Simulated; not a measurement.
# As₂H₃ (doublet): correlated methods under varied settings

What do other methods and options give for As₂H₃ (doublet) at this geometry, and how long do they take?

The runs use an electronic-structure code, Gaussian basis; the settings change from run to run.

22 further runs of the same task are left out: 8 that didn't finish, 14 set aside as unsound or not needed. Runs told in other sessions of the task aren't counted.

**1. The geometry**

The geometry is a PBE0/def2-TZVP stationary point (not a proven minimum). No spin-orbit coupling is included. The filled d shell of As may be among the frozen orbitals whatever the setting's name suggests.

5 atoms, charge 0, spin multiplicity 2.

Atoms are counted from 1 here; the program's logs count them from 0.

Bond lengths: As1–As2 2.421 Å, As1–H3 1.524 Å, As1–H4 1.522 Å, As2–H5 1.528 Å. Angles: As2–As1–H3 95.2°, As2–As1–H4 93.7°, H3–As1–H4 92.9°, As1–As2–H5 90.7°.

**2. MP2 on UHF/6-31G***

File in.yaml:

```yaml
crystal:
  periodic: [false, false, false]
  atoms:
    - {symbol: As, position_ang: [0.044935, 0.028439, 1.200164]}
    - {symbol: As, position_ang: [-0.020577, -0.040135, -1.219332]}
    - {symbol: H, position_ang: [-1.295538, 0.736132, 1.353769]}
    - {symbol: H, position_ang: [-0.578949, -1.351358, 1.353196]}
    - {symbol: H, position_ang: [0.063884, 1.484618, -1.282235]}
basis:
  gaussian: {orbitals: "6-31G*", fitting: {mean_field: def2-universal-jkfit}}
magnetization: {spin_polarized: true, initial_magnetization: 1}
correlation: {method: mp2, electrons: outside_noble_gas}
```

Launch:

```
> dft run in.yaml --threads 1 --pin off --events-out ev --progress --plain --max-ram 2393MiB
```

The program printed:

```text
Functional definition: HF
  name "HF"
  cite "Fock, Z. Phys. 61, 126 (1930) doi:10.1007/BF01340294"
  parent pbe
  exchange = exact_x
  correlation = 0
586 factors; integrals over basis functions are off by at most 8.2e-2 eV
mean field evaluation 1: about -121621.6270 eV, gradient 7.6e0 eV
mean field evaluation 2: about -121622.3483 eV, gradient 2.8e0 eV
mean field evaluation 4: about -121622.5002 eV, gradient 5.6e-1 eV
mean field -121622.50984455 eV, -4469.5447980891 hartree, gradient 4.3e-6 eV, S^2 0.765016; 0 other end points of the search recorded, 0 dependent functions left out
28 core orbitals not correlated: weight in the atoms' cores, before any rotation towards them, 1.000 or more for the frozen orbitals, at most 0.000 for the correlated occupied ones
reference -121622.50984455 eV, -4469.5447980891 hartree; 7, 6 occupied and 41, 42 virtual orbitals, 586 factors
second order -4.92425799 eV of doubles, -0.00000000 eV of singles
Total energy: -121627.43410254 eV, -4469.7257612326 hartree
```

Wall time 1.9 s (1 thread of Arm Neoverse V1, shared host).

From the report: ⟨S²⟩ of the determinant 0.765 (pure doublet: 0.75).

**3. MP2 on ROHF/6-31G**

in.yaml: that of step 2 with these lines changed.

```diff
@@ -9,4 +9,4 @@
 basis:
-  gaussian: {orbitals: "6-31G*", fitting: {mean_field: def2-universal-jkfit}}
-magnetization: {spin_polarized: true, initial_magnetization: 1}
+  gaussian: {orbitals: 6-31G}
+magnetization: {spin_polarized: false, initial_magnetization: 1}
 correlation: {method: mp2, electrons: outside_noble_gas}
```

Launched as before.

The program printed:

```text
Functional definition: HF
  name "HF"
  cite "Fock, Z. Phys. 61, 126 (1930) doi:10.1007/BF01340294"
  parent pbe
  exchange = exact_x
  correlation = 0
602 factors; integrals over basis functions are off by at most 4.8e-4 eV
mean field evaluation 1: about -121617.9762 eV, gradient 9.5e0 eV
mean field evaluation 2: about -121618.0341 eV, gradient 9.6e0 eV
mean field evaluation 4: about -121618.7179 eV, gradient 1.5e0 eV
mean field evaluation 8: about -121618.7252 eV, gradient 1.1e-1 eV
mean field -121618.72536853 eV, -4469.4057211608 hartree, gradient 3.3e-6 eV, S^2 0.750000; 0 other end points of the search recorded, 0 dependent functions left out
mean field evaluation 16: about -121618.6625 eV, gradient 2.3e0 eV
28 core orbitals not correlated: weight in the atoms' cores, before any rotation towards them, 0.999 or more for the frozen orbitals, at most 0.000 for the correlated occupied ones
reference -121618.72536853 eV, -4469.4057211608 hartree; 7, 6 occupied and 29, 30 virtual orbitals, 602 factors
second order -2.80615149 eV of doubles, -0.03012423 eV of singles
Total energy: -121621.56164425 eV, -4469.5099523707 hartree
```

Wall time 2 s (1 thread of Arm Neoverse V1, shared host).

**4. HF (ROHF)/cc-pVDZ**

in.yaml: that of step 3 with these lines changed.

```diff
@@ -9,4 +9,6 @@
 basis:
-  gaussian: {orbitals: 6-31G}
+  gaussian: {orbitals: cc-pVDZ}
 magnetization: {spin_polarized: false, initial_magnetization: 1}
-correlation: {method: mp2, electrons: outside_noble_gas}
+hamiltonian: {xc: hf}
+scf: {lower_state_search: light}
+output: {forces: true, orbitals: {seedname: orbitals}}
```

Launched as before.

The program printed (excerpt; [...] marks lines left out):

```text
Functional definition: HF
  name "HF"
  cite "Fock, Z. Phys. 61, 126 (1930) doi:10.1007/BF01340294"
  parent pbe
[...]
788 factors; integrals over basis functions are off by at most 1.3e-3 eV
[...]
mean field -121636.85316555 eV, -4470.0719054135 hartree, gradient 2.3e-5 eV, S^2 0.750000; 0 other end points of the search recorded, 0 dependent functions left out
[...]
reference -121636.85316555 eV, -4470.0719054135 hartree; 35, 34 occupied and 34, 35 virtual orbitals, 788 factors
Total energy: -121636.85316555 eV, -4470.0719054135 hartree
Atom 0 at     0.044935     0.028439     1.200164 Å, force    -0.392224    -0.209302     0.257973 eV/Å
Atom 1 at    -0.020577    -0.040135    -1.219332 Å, force     0.038711     0.316421    -0.228105 eV/Å
Atom 2 at    -1.295538     0.736132     1.353769 Å, force     0.197366    -0.020822     0.010488 eV/Å
Atom 3 at    -0.578949    -1.351358     1.353196 Å, force     0.153586     0.119339     0.072053 eV/Å
Atom 4 at     0.063884     1.484618    -1.282235 Å, force     0.002561    -0.205636    -0.112410 eV/Å
Dipole moment:    -0.085286     0.040795     0.024013 e Å
```

Run time: 2.9 s. Hardware: 1 thread of Arm Neoverse V1, shared host.

**5. MP2 on ROHF/cc-pVDZ**

in.yaml: that of step 4 with these lines changed.

```diff
@@ -11,4 +11,3 @@
 magnetization: {spin_polarized: false, initial_magnetization: 1}
-hamiltonian: {xc: hf}
-scf: {lower_state_search: light}
-output: {forces: true, orbitals: {seedname: orbitals}}
+correlation: {method: mp2, electrons: valence}
+accuracy: high
```

Launched as before.

The program printed:

```text
Functional definition: HF
  name "HF"
  cite "Fock, Z. Phys. 61, 126 (1930) doi:10.1007/BF01340294"
  parent pbe
  exchange = exact_x
  correlation = 0
1493 factors; integrals over basis functions are off by at most 4.5e-9 eV
mean field evaluation 1: about -121636.0791 eV, gradient 9.6e0 eV
mean field evaluation 2: about -121636.0894 eV, gradient 9.6e0 eV
mean field evaluation 4: about -121636.8439 eV, gradient 1.3e0 eV
mean field evaluation 8: about -121636.8533 eV, gradient 4.4e-4 eV
mean field -121636.85331662 eV, -4470.0719109655 hartree, gradient 3.3e-8 eV, S^2 0.750000; 0 other end points of the search recorded, 0 dependent functions left out
mean field evaluation 16: about -121636.8097 eV, gradient 2.7e0 eV
18 core orbitals not correlated: weight in the atoms' cores, before any rotation towards them, 1.000 or more for the frozen orbitals, at most 0.000 for the correlated occupied ones
reference -121636.85331662 eV, -4470.0719109655 hartree; 17, 16 occupied and 34, 35 virtual orbitals, 1493 factors
second order -6.59323009 eV of doubles, -0.06622513 eV of singles
Total energy: -121643.51277184 eV, -4470.3166414308 hartree
```

Run time: 6.5 s. Hardware: 1 thread of Arm Neoverse V1, shared host.

**6. NEVPT2(11,8)/STO-3G**

in.yaml: that of step 5 with these lines changed.

```diff
@@ -9,5 +9,5 @@
 basis:
-  gaussian: {orbitals: cc-pVDZ}
+  gaussian: {orbitals: STO-3G, fitting: {mean_field: def2-universal-jkfit}, point_charges: [{charge: -0.50, position_ang: [4.470, 0.345, 0.474]}]}
 magnetization: {spin_polarized: false, initial_magnetization: 1}
-correlation: {method: mp2, electrons: valence}
+correlation: {method: sc_nevpt2, electrons: outside_noble_gas, active_space: {window: {electrons: 11, orbitals: 8}, states: [{multiplicity: 2, weights: [0.5, 0.5, 0.5]}, {multiplicity: 4, weights: [1]}], root: 1}}
 accuracy: high
```

Same command.

The program printed (excerpt; [...] marks lines left out):

```text
Functional definition: HF
  name "HF"
  cite "Fock, Z. Phys. 61, 126 (1930) doi:10.1007/BF01340294"
  parent pbe
[...]
586 factors; integrals over basis functions are off by at most 1.7e-2 eV
[...]
mean field -120282.69513201 eV, -4420.3075155622 hartree, gradient 6.6e-9 eV, S^2 0.750000; 0 other end points of the search recorded, 0 dependent functions left out
reference -120282.69513201 eV, -4420.3075155622 hartree; 35, 34 occupied and 4, 5 virtual orbitals, 586 factors
state -120283.69508821 eV, -4420.3442632750 hartree
state -120280.49883893 eV, -4420.2268032805 hartree
state -120278.31701641 eV, -4420.1466227814 hartree
state -120283.69508821 eV, -4420.3442632750 hartree; corrected -120284.41977336 eV, -4420.3708949629 hartree
state -120280.49883893 eV, -4420.2268032805 hartree; corrected -120281.19768105 eV, -4420.2524852545 hartree
state -120278.31701641 eV, -4420.1466227814 hartree; corrected -120279.06041876 eV, -4420.1739423140 hartree
state -120277.70140339 eV, -4420.1239994204 hartree
state -120277.70140339 eV, -4420.1239994204 hartree; corrected -120278.42533742 eV, -4420.1506035053 hartree
Total energy: -120281.19768105 eV, -4420.2524852545 hartree
```

Run time: 16 s. Hardware: 1 thread of Arm Neoverse V1, shared host.

From the report: 1,568 determinants; active occupations (of the averaged states) 2.00, 1.99, 1.97, 1.80, 1.39, 1.37, 0.45, 0.04.

**7. BCCD on UHF/6-31G**

File in.yaml:

```yaml
crystal:
  periodic: [false, false, false]
  atoms:
    - {symbol: As, position_ang: [0.044935, 0.028439, 1.200164]}
    - {symbol: As, position_ang: [-0.020577, -0.040135, -1.219332]}
    - {symbol: H, position_ang: [-1.295538, 0.736132, 1.353769]}
    - {symbol: H, position_ang: [-0.578949, -1.351358, 1.353196]}
    - {symbol: H, position_ang: [0.063884, 1.484618, -1.282235]}
basis:
  gaussian: {orbitals: 6-31G}
magnetization: {spin_polarized: true, initial_magnetization: 1}
correlation: {method: bccd, electrons: outside_noble_gas, diis_vectors: 1}
output: {forces: true}
```

The command is unchanged.

The program printed (excerpt; [...] marks lines left out):

```text
Functional definition: HF
  name "HF"
  cite "Fock, Z. Phys. 61, 126 (1930) doi:10.1007/BF01340294"
  parent pbe
[...]
602 factors; integrals over basis functions are off by at most 4.8e-4 eV
[...]
mean field -121618.78030479 eV, -4469.4077400309 hartree, gradient 1.7e-6 eV, S^2 0.763566; 1 other end points of the search recorded, 0 dependent functions left out
determinant -121618.78030479 eV, -4469.4077400309 hartree, with singles and doubles -121622.38731870 eV, -4469.5402953474 hartree
determinant -121616.35768740 eV, -4469.3187104838 hartree, with singles and doubles -121619.93279050 eV, -4469.4500930998 hartree
28 core orbitals not correlated: weight in the atoms' cores, before any rotation towards them, 0.999 or more for the frozen orbitals, at most 0.000 for the correlated occupied ones
reference -121618.78030479 eV, -4469.4077400309 hartree; 7, 6 occupied and 29, 30 virtual orbitals, 602 factors
second order -2.78512470 eV of doubles, -0.00000000 eV of singles
cycle   1  -3.61733278 eV  change   -2.3e-1 eV  update   1.3e-2
[...]
cycle  17  -3.62782719 eV  change    4.7e-8 eV  update   9.6e-7
[...]
Total energy: -121622.40813198 eV, -4469.5410602211 hartree
Atom 0 at     0.044935     0.028439     1.200164 Å, force     0.366537     0.039588     1.024120 eV/Å
Atom 1 at    -0.020577    -0.040135    -1.219332 Å, force     0.071817    -0.431831    -1.295373 eV/Å
Atom 2 at    -1.295538     0.736132     1.353769 Å, force    -0.362275     0.268119     0.199593 eV/Å
Atom 3 at    -0.578949    -1.351358     1.353196 Å, force    -0.104723    -0.394606     0.210340 eV/Å
Atom 4 at     0.063884     1.484618    -1.282235 Å, force     0.028643     0.518731    -0.138680 eV/Å
Dipole moment:    -0.159419     0.063149     0.043288 e Å
```

Run time: 9 s. Hardware: 1 thread of Arm Neoverse V1, shared host.

From the report: ⟨S²⟩ of the determinant 0.764 (pure doublet: 0.75); correlation -3.6278 eV; largest double amplitude 0.07.

**8. NEVPT2(1,2)/cc-pVDZ**

in.yaml: that of step 7 with these lines changed.

```diff
@@ -9,5 +9,5 @@
 basis:
-  gaussian: {orbitals: 6-31G}
-magnetization: {spin_polarized: true, initial_magnetization: 1}
-correlation: {method: bccd, electrons: outside_noble_gas, diis_vectors: 1}
-output: {forces: true}
+  gaussian: {orbitals: cc-pVDZ, point_charges: [{charge: -0.50, position_ang: [3.022, -0.464, -0.121]}]}
+magnetization: {spin_polarized: false, initial_magnetization: 1}
+correlation: {method: sc_nevpt2, electrons: outside_noble_gas, active_space: {window: {electrons: 1, orbitals: 2}}}
+scf: {lower_state_search: light}
```

The command is unchanged.

The program printed:

```text
Functional definition: HF
  name "HF"
  cite "Fock, Z. Phys. 61, 126 (1930) doi:10.1007/BF01340294"
  parent pbe
  exchange = exact_x
  correlation = 0
788 factors; integrals over basis functions are off by at most 1.3e-3 eV
mean field evaluation 1: about -121636.1736 eV, gradient 9.8e0 eV
mean field evaluation 2: about -121636.1754 eV, gradient 9.8e0 eV
mean field evaluation 4: about -121636.9395 eV, gradient 1.3e0 eV
mean field evaluation 8: about -121636.9491 eV, gradient 1.7e-3 eV
mean field -121636.94914135 eV, -4470.0754324592 hartree, gradient 2.8e-6 eV, S^2 0.750000; 0 other end points of the search recorded, 0 dependent functions left out
reference -121636.94914135 eV, -4470.0754324592 hartree; 35, 34 occupied and 34, 35 virtual orbitals, 788 factors
state -121636.94914135 eV, -4470.0754324592 hartree
state -121636.94914135 eV, -4470.0754324592 hartree; corrected -121642.59259916 eV, -4470.2828257086 hartree
WARN: 1 active orbitals are nearly empty or full. The corrections depend on them more than the energy does, and are more stable in an active space without them
Total energy: -121642.59259916 eV, -4470.2828257086 hartree
```

Run time: 6.5 s. Hardware: 1 thread of Arm Neoverse V1, shared host.

From the report: 2 determinants; active occupations 1.00, 0.00. The report marks this result as in doubt.

**9. HF (UHF)/cc-pVDZ**

File in.yaml:

```yaml
crystal:
  periodic: [false, false, false]
  atoms:
    - {symbol: As, position_ang: [0.044935, 0.028439, 1.200164]}
    - {symbol: As, position_ang: [-0.020577, -0.040135, -1.219332]}
    - {symbol: H, position_ang: [-1.295538, 0.736132, 1.353769]}
    - {symbol: H, position_ang: [-0.578949, -1.351358, 1.353196]}
    - {symbol: H, position_ang: [0.063884, 1.484618, -1.282235]}
basis:
  gaussian: {orbitals: cc-pVDZ}
magnetization: {spin_polarized: true, initial_magnetization: 1}
hamiltonian: {xc: hf}
scf: {lower_state_search: off}
output: {orbitals: {seedname: orbitals}}
```

The command is unchanged.

The program printed:

```text
Functional definition: HF
  name "HF"
  cite "Fock, Z. Phys. 61, 126 (1930) doi:10.1007/BF01340294"
  parent pbe
  exchange = exact_x
  correlation = 0
these checks for a lower state are left out or cut short: stability, starts, cluster_reference, orbital_swaps, neighbouring_geometries, increment
788 factors; integrals over basis functions are off by at most 1.3e-3 eV
mean field evaluation 1: about -121636.0949 eV, gradient 7.6e0 eV
mean field evaluation 2: about -121636.0967 eV, gradient 7.6e0 eV
mean field evaluation 4: about -121636.9376 eV, gradient 1.0e0 eV
mean field evaluation 8: about -121636.9639 eV, gradient 2.6e-3 eV
mean field -121636.96383233 eV, -4470.0759723429 hartree, gradient 7.3e-6 eV, S^2 0.764573; 0 other end points of the search recorded, 0 dependent functions left out
reference -121636.96383233 eV, -4470.0759723429 hartree; 35, 34 occupied and 34, 35 virtual orbitals, 788 factors
Total energy: -121636.96383233 eV, -4470.0759723429 hartree
Checks for a lower state left out: stability, starts, cluster_reference, orbital_swaps, neighbouring_geometries, increment
```

Wall time 1.7 s (1 thread of Arm Neoverse V1, shared host).

From the report: ⟨S²⟩ of the determinant 0.765 (pure doublet: 0.75).

**10. CASSCF(3,4)/cc-pVDZ**

in.yaml: that of step 9 with these lines changed.

```diff
@@ -10,5 +10,4 @@
   gaussian: {orbitals: cc-pVDZ}
-magnetization: {spin_polarized: true, initial_magnetization: 1}
-hamiltonian: {xc: hf}
-scf: {lower_state_search: off}
-output: {orbitals: {seedname: orbitals}}
+magnetization: {spin_polarized: false, initial_magnetization: 1}
+correlation: {active_space: {window: {electrons: 3, orbitals: 4}}}
+scf: {lower_state_search: full}
```

Launched as before.

The program printed:

```text
Functional definition: HF
  name "HF"
  cite "Fock, Z. Phys. 61, 126 (1930) doi:10.1007/BF01340294"
  parent pbe
  exchange = exact_x
  correlation = 0
788 factors; integrals over basis functions are off by at most 1.3e-3 eV
mean field evaluation 1: about -121636.0894 eV, gradient 9.5e0 eV
mean field evaluation 2: about -121636.0911 eV, gradient 9.6e0 eV
mean field evaluation 4: about -121636.8430 eV, gradient 1.3e0 eV
mean field evaluation 8: about -121636.8532 eV, gradient 4.4e-4 eV
mean field evaluation 16: about -121577.4462 eV, gradient 6.8e1 eV
mean field evaluation 32: about -121584.6852 eV, gradient 6.5e1 eV
mean field evaluation 64: about -121636.8532 eV, gradient 3.1e-4 eV
mean field -121636.85316555 eV, -4470.0719054135 hartree, gradient 1.4e-6 eV, S^2 0.750000; 6 other end points of the search recorded, 0 dependent functions left out
reference -121636.85316555 eV, -4470.0719054135 hartree; 35, 34 occupied and 34, 35 virtual orbitals, 788 factors
state -121637.31484795 eV, -4470.0888719290 hartree
Total energy: -121637.31484795 eV, -4470.0888719290 hartree
```

Wall time 14 s (1 thread of Arm Neoverse V1, shared host).

From the report: 24 determinants; active occupations 1.97, 1.00, 0.02, 0.01.

**11. All runs side by side**

Where basis and cores are those of an earlier UCCSDT(Q)/cc-pVDZ run (-121643.8302 eV), and the records show the same count of frozen orbitals and kind of state, the miss against it is given; a blank cell means that this couldn't be shown. † marks a result that the program doubts.

```tsv
level	correlated	functions	energy (eV)	from UCCSDT(Q) (meV)	time
MP2 on UHF/6-31G*	outside noble gas	76	-121627.4341		1.9 s
MP2 on ROHF/6-31G	outside noble gas	64	-121621.5616		2 s
HF (ROHF)/cc-pVDZ		69	-121636.8532	6977.1	2.9 s
MP2 on ROHF/cc-pVDZ	valence	69	-121643.5128		6.5 s
NEVPT2(11,8)/STO-3G (excited root 1 of an average, beside a point charge)	outside noble gas	39	-120281.1977		16 s
BCCD on UHF/6-31G	outside noble gas	64	-121622.4081		9 s
NEVPT2(1,2)/cc-pVDZ (beside a point charge) †	outside noble gas	69	-121642.5926		6.5 s
HF (UHF)/cc-pVDZ		69	-121636.9638	6866.4	1.7 s
CASSCF(3,4)/cc-pVDZ		69	-121637.3148	6515.4	14 s
```

**12. Results**

| quantity | value |
| --- | --- |
| runs | 9 |
| quickest | HF (UHF)/cc-pVDZ, 1.7 s |
| slowest | NEVPT2(11,8)/STO-3G (excited root 1 of an average, beside a point charge), 16 s |

In words: Total energies in different bases, with other cores or another treatment of relativity can't be set against each other. «valence» and «outside noble gas» are the program's key words; the logs give how many orbitals each freezes, and for Ga to Kr the 3d shell needn't follow the word's plain sense. NEVPT2(11,8)/STO-3G (excited root 1 of an average, beside a point charge) took 9 times as long as HF (UHF)/cc-pVDZ; the jobs differ in more than the method. Hartree-Fock, CASSCF and CASCI lack dynamic correlation by design.
